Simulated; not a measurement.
# [WOS3]2- (WS3O (-2)): one molecule under many settings

Aim: run [WOS3]2- (WS3O (-2)) under a spread of inputs, and see what each costs and gives.

Method: the settings change from run to run; program: unnamed code, Gaussian basis.

### 1 The geometry

An earlier PBE0-D4/def2-SVPD relaxation fixed the geometry. W takes a core potential in def2 sets; no spin-orbit term is included.

5 atoms, charge -2, spin multiplicity 1.

Atoms are counted from 1 here; the program's logs count them from 0.

Bond lengths: W1–O2 1.736 Å, W1–S3 2.244 Å, W1–S4 2.244 Å, W1–S5 2.244 Å. Angles: O2–W1–S3 108.1°, O2–W1–S4 108.1°, O2–W1–S5 108.1°, S3–W1–S4 110.9°, S3–W1–S5 110.9°, S4–W1–S5 110.9°.

### 2 PBE0/def2-SVPD

This run has atoms shaken by 0.15 Å, D3(BJ) dispersion.

Contents of in.yaml:

```yaml
crystal:
  periodic: [false, false, false]
  atoms:
    - {symbol: W, position_ang: [0.007323, -0.119917, -0.172901]}
    - {symbol: O, position_ang: [-0.064178, 0.034742, 1.857005]}
    - {symbol: S, position_ang: [2.108225, -0.275166, -0.405757]}
    - {symbol: S, position_ang: [-1.172322, 1.735173, -0.497661]}
    - {symbol: S, position_ang: [-0.849544, -1.775229, -0.741657]}
basis:
  gaussian: {orbitals: def2-SVPD}
total_charge: -2
hamiltonian: {xc: {name: PBE0}, dispersion: d3bj}
scf: {omitted_lower_state_checks: [starts]}
output: {forces: true}
```

Command:

```sh
$ dft run in.yaml --threads 4 --pin off --events-out ev --progress --plain --max-ram 3916MiB
```

The log of the run:

```text
Functional definition: PBE0
  name "PBE0"
  cite "Adamo & Barone, J. Chem. Phys. 110, 6158 (1999) doi:10.1063/1.478522"
  cite "Perdew, Burke & Ernzerhof, Phys. Rev. Lett. 77, 3865 (1996) doi:10.1103/PhysRevLett.77.3865"
  parent pbe
  parameter a = 0.25
  parameter kappa = 0.804
  parameter beta = 0.06672455060314922
  exchange = (1 - a)*pbe_x(kappa = kappa, mu = beta*pi^2/3) + a*exact_x
  correlation = pbe_c(beta = beta)
these checks for a lower state are left out or cut short: starts
1276 factors; integrals over basis functions are off by at most 7.3e-4 eV
mean field evaluation 1: about -36345.7611 eV, gradient 6.5e1 eV
mean field evaluation 2: about -36127.2817 eV, gradient 2.9e2 eV
mean field evaluation 4: about -36355.8079 eV, gradient 2.5e1 eV
mean field evaluation 8: about -36357.0313 eV, gradient 3.6e-1 eV
mean field evaluation 16: about -36357.1323 eV, gradient 1.7e-3 eV
mean field -36357.13225748 eV, -1336.0999667132 hartree, gradient 5.9e-5 eV, S^2 0.000000; 0 other end points of the search recorded, 0 dependent functions left out
the calculation of the forces begins
reference -36357.13228572 eV, -1336.0999677508 hartree; 36, 36 occupied and 103, 103 virtual orbitals, 1276 factors
Total energy: -36357.36333031 eV, -1336.1084584829 hartree
Atom 0 at     0.007323    -0.119917    -0.172901 Å, force     1.861265     9.386006    11.493906 eV/Å
Atom 1 at    -0.064178     0.034742     1.857005 Å, force     0.025277    -1.209135    -5.439867 eV/Å
Atom 2 at     2.108225    -0.275166    -0.405757 Å, force     3.314001     0.067234    -1.303455 eV/Å
Atom 3 at    -1.172322     1.735173    -0.497661 Å, force    -0.303059     0.798483    -1.370528 eV/Å
Atom 4 at    -0.849544    -1.775229    -0.741657 Å, force    -4.897484    -9.042589    -3.380056 eV/Å
Dipole moment:    -0.018199    -0.505011    -0.477011 e Å
Checks for a lower state left out: starts
```

It took 3 s on 4 threads of Arm Neoverse V2, shared host.

Largest force 14.956 eV/Å.

### 3 PBE/def2-SVPD

This run has multiplicity 3, a grid of angular degree 23.

Contents of in.yaml:

```yaml
crystal:
  periodic: [false, false, false]
  atoms:
    - {symbol: W, position_ang: [0.000329, -0.000607, 0.069993]}
    - {symbol: O, position_ang: [0.008707, -0.015705, 1.805811]}
    - {symbol: S, position_ang: [2.130321, 0.010141, -0.635514]}
    - {symbol: S, position_ang: [-1.073664, 1.850583, -0.604066]}
    - {symbol: S, position_ang: [-1.065703, -1.844401, -0.636224]}
basis:
  gaussian: {orbitals: def2-SVPD, final_grid: {core_spheres: 8, valence_spheres: 7, degree: 23}}
total_charge: -2
magnetization: {spin_polarized: true, initial_magnetization: 2}
hamiltonian: {xc: {name: PBE}}
output: {forces: true}
```

Launched as before.

The log of the run:

```text
Functional definition: PBE
  name "PBE"
  cite "Perdew, Burke & Ernzerhof, Phys. Rev. Lett. 77, 3865 (1996) doi:10.1103/PhysRevLett.77.3865"
  parent pbe
  parameter kappa = 0.804
  parameter beta = 0.06672455060314922
  exchange = pbe_x(kappa = kappa, mu = beta*pi^2/3)
  correlation = pbe_c(beta = beta)
1311 factors; their error is unknown
mean field evaluation 1: about -36341.4800 eV, gradient 5.0e1 eV
mean field evaluation 2: about -36117.7723 eV, gradient 2.0e2 eV
mean field evaluation 4: about -36335.9647 eV, gradient 6.5e1 eV
mean field evaluation 8: about -36356.7086 eV, gradient 2.1e0 eV
mean field evaluation 16: about -36357.2604 eV, gradient 2.7e-3 eV
mean field evaluation 32: about -36357.2621 eV, gradient 7.6e-6 eV
mean field evaluation 64: about -36357.2173 eV, gradient 1.9e0 eV
mean field evaluation 96: about -36357.2620 eV, gradient 8.1e-5 eV
mean field evaluation 128: about -36356.9412 eV, gradient 2.6e-1 eV
mean field evaluation 160: about -36357.2604 eV, gradient 9.3e-3 eV
mean field evaluation 192: about -36355.7821 eV, gradient 6.2e0 eV
mean field evaluation 224: about -36355.7948 eV, gradient 3.1e0 eV
mean field evaluation 256: about -36357.2604 eV, gradient 8.6e-3 eV
mean field -36357.26205564 eV, -1336.1047367073 hartree, gradient 2.7e-6 eV, S^2 2.004932; 20 other end points of the search recorded, 0 dependent functions left out
the calculation of the forces begins
reference -36357.26209091 eV, -1336.1047380035 hartree; 37, 35 occupied and 102, 104 virtual orbitals, 1311 factors
Total energy: -36357.26209091 eV, -1336.1047380035 hartree
Atom 0 at     0.000329    -0.000607     0.069993 Å, force     0.552404    -0.945975     0.680891 eV/Å
Atom 1 at     0.008707    -0.015705     1.805811 Å, force    -0.151837     0.259184     1.426660 eV/Å
Atom 2 at     2.130321     0.010141    -0.635514 Å, force     1.237762     0.230969    -0.710376 eV/Å
Atom 3 at    -1.073664     1.850583    -0.604066 Å, force    -0.822577     1.417248    -0.686421 eV/Å
Atom 4 at    -1.065703    -1.844401    -0.636224 Å, force    -0.815753    -0.961426    -0.710754 eV/Å
Dipole moment:     0.014338    -0.025118     0.442369 e Å
```

Wall time 54 s (4 threads of Arm Neoverse V2, shared host).

Largest force 1.777 eV/Å, ⟨S²⟩ 2.005.

### 4 rPW86-PBE/def2-mTZVP

This run has charge -1, multiplicity 2, a grid of angular degree 47, the search for lower states set to light.

Contents of in.yaml:

```yaml
crystal:
  periodic: [false, false, false]
  atoms:
    - {symbol: W, position_ang: [0.000329, -0.000607, 0.069993]}
    - {symbol: O, position_ang: [0.008707, -0.015705, 1.805811]}
    - {symbol: S, position_ang: [2.130321, 0.010141, -0.635514]}
    - {symbol: S, position_ang: [-1.073664, 1.850583, -0.604066]}
    - {symbol: S, position_ang: [-1.065703, -1.844401, -0.636224]}
basis:
  gaussian: {orbitals: def2-mTZVP, final_grid: {core_spheres: 20, valence_spheres: 16, degree: 47}}
total_charge: -1
magnetization: {spin_polarized: true, initial_magnetization: 1}
hamiltonian: {xc: {name: rPW86-PBE}}
scf: {lower_state_search: light}
```

The command is unchanged.

The log of the run:

```text
Functional definition: rPW86-PBE
  name "rPW86-PBE"
  cite "Murray, Lee & Langreth, J. Chem. Theory Comput. 5, 2754 (2009) doi:10.1021/ct900365q"
  cite "Perdew, Burke & Ernzerhof, Phys. Rev. Lett. 77, 3865 (1996) doi:10.1103/PhysRevLett.77.3865"
  parent pbe
  exchange = rpw86_x
  correlation = pbe_c
1172 factors; their error is unknown
mean field evaluation 1: about -36416.2987 eV, gradient 4.5e1 eV
mean field evaluation 2: about -36214.9338 eV, gradient 2.0e2 eV
mean field evaluation 4: about -36407.2076 eV, gradient 5.9e1 eV
mean field evaluation 8: about -36424.3769 eV, gradient 1.2e0 eV
mean field evaluation 16: about -36424.3487 eV, gradient 1.1e-2 eV
mean field evaluation 32: about -36423.6486 eV, gradient 8.1e0 eV
mean field evaluation 64: about -36424.2575 eV, gradient 7.8e-1 eV
mean field -36424.34870786 eV, -1338.5701257036 hartree, gradient 6.7e-6 eV, S^2 0.762044; 8 other end points of the search recorded, 0 dependent functions left out
reference -36424.34880939 eV, -1338.5701294346 hartree; 36, 35 occupied and 90, 91 virtual orbitals, 1172 factors
Total energy: -36424.34880939 eV, -1338.5701294346 hartree
```

Run time: 13 s. Hardware: 4 threads of Arm Neoverse V2, shared host.

⟨S²⟩ 0.762.

### 5 All runs side by side

```tsv
level	charge	multiplicity	geometry	functions	energy (eV)	time
PBE0/def2-SVPD	-2	1	shaken	139	-36357.363	3 s
PBE/def2-SVPD	-2	3	relaxed	139	-36357.262	54 s
rPW86-PBE/def2-mTZVP	-1	2	relaxed	126	-36424.349	13 s
```

### 6 Results

```
quantity                value
    runs                    3
quickest  PBE0/def2-SVPD, 3 s
 slowest  PBE/def2-SVPD, 54 s
```

The runs differ in state or geometry as well as level, so their energies can't be set against each other. Run time spans a factor of 18, from PBE0/def2-SVPD to PBE/def2-SVPD. The jobs differ in tasks and options as well as level.

A small anion of this charge may not be bound in the gas phase; the finite basis can hold electrons that would leave.
